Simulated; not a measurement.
**CuAgO2 under changes of volume**

One of the cells (11.349 Å³/atom); the others are scaled copies at fixed shape and fractional positions:

```
Ag Cu O
1.0
     2.93215    0.00000    0.00000
     1.22277    3.71400    0.00000
     1.42923    0.83998    4.16862
Ag Cu O
1 1 2
Direct
  0.00000 0.00000 0.00000
  0.50000 0.50000 0.50000
  0.83081 0.66293 0.71645
  0.16919 0.33707 0.28355
```

The cell comes from a database or a generator and needn't be the stable form of this composition.

```yaml
Program: an electronic-structure code
Functional: PBE
Potentials_or_basis: built-in PAW
Cutoff: "420 eV (not typed: the program's choice for these potentials)"
k_mesh: 10 × 7 × 7
Occupations: fermi-dirac, width 0.05 eV
Spin: no spin polarisation
```

| volume (Å³/atom) | energy over the lowest point (meV/atom) | pressure (GPa) | largest force (eV/Å) |
| --- | --- | --- | --- |
| 10.668 | 46.92 | 16.1 | 0.410 |
| 10.895 | 27.24 | 11.8 | 0.258 |
| 11.122 | 13.29 | 8.0 | 0.160 |
| 11.349 | 4.46 | 4.6 | 0.178 |
| 11.576 | 0.21 | 1.5 | 0.275 |
| 11.803 | 0.00 | -1.2 | 0.386 |
| 12.030 | ? | ? | ? |

**Question.** What does the run at 12.030 Å³/atom give?

**Answer.** Energy over the lowest point 3.42 meV/atom; pressure -3.6 GPa; largest force 0.494 eV/Å.

Worked out: A Birch-Murnaghan fit of order 3 (a polynomial in V^(-2/3)) to the other rows has its minimum at 11.70 Å³/atom with B0 = V·E''(V) = 139 GPa and B' = 4.9 at fixed shape and positions, which overstates the stiffness. It gives 3.43 meV/atom at 12.030 Å³/atom, against the run's 3.42, and -dE/dV = -3.6 GPa, against -3.6.

Energies are extrapolated to zero smearing.

Caveats: the run has no spin polarisation.

Time and hardware: 7 timed runs behind this (PBE single point; inputs of 4 atoms) took 16 to 22 s of wall time each (median 17 s), on 2 threads of Intel Xeon at 2.5 GHz (Skylake/Cascade Lake). Launch command: `dft run input.yaml --threads 2 --pin off --max-ram 5120MiB --backend cpu --events-out ev --progress --plain --runs-dir out`. The hosts were shared, and the program was a development build.
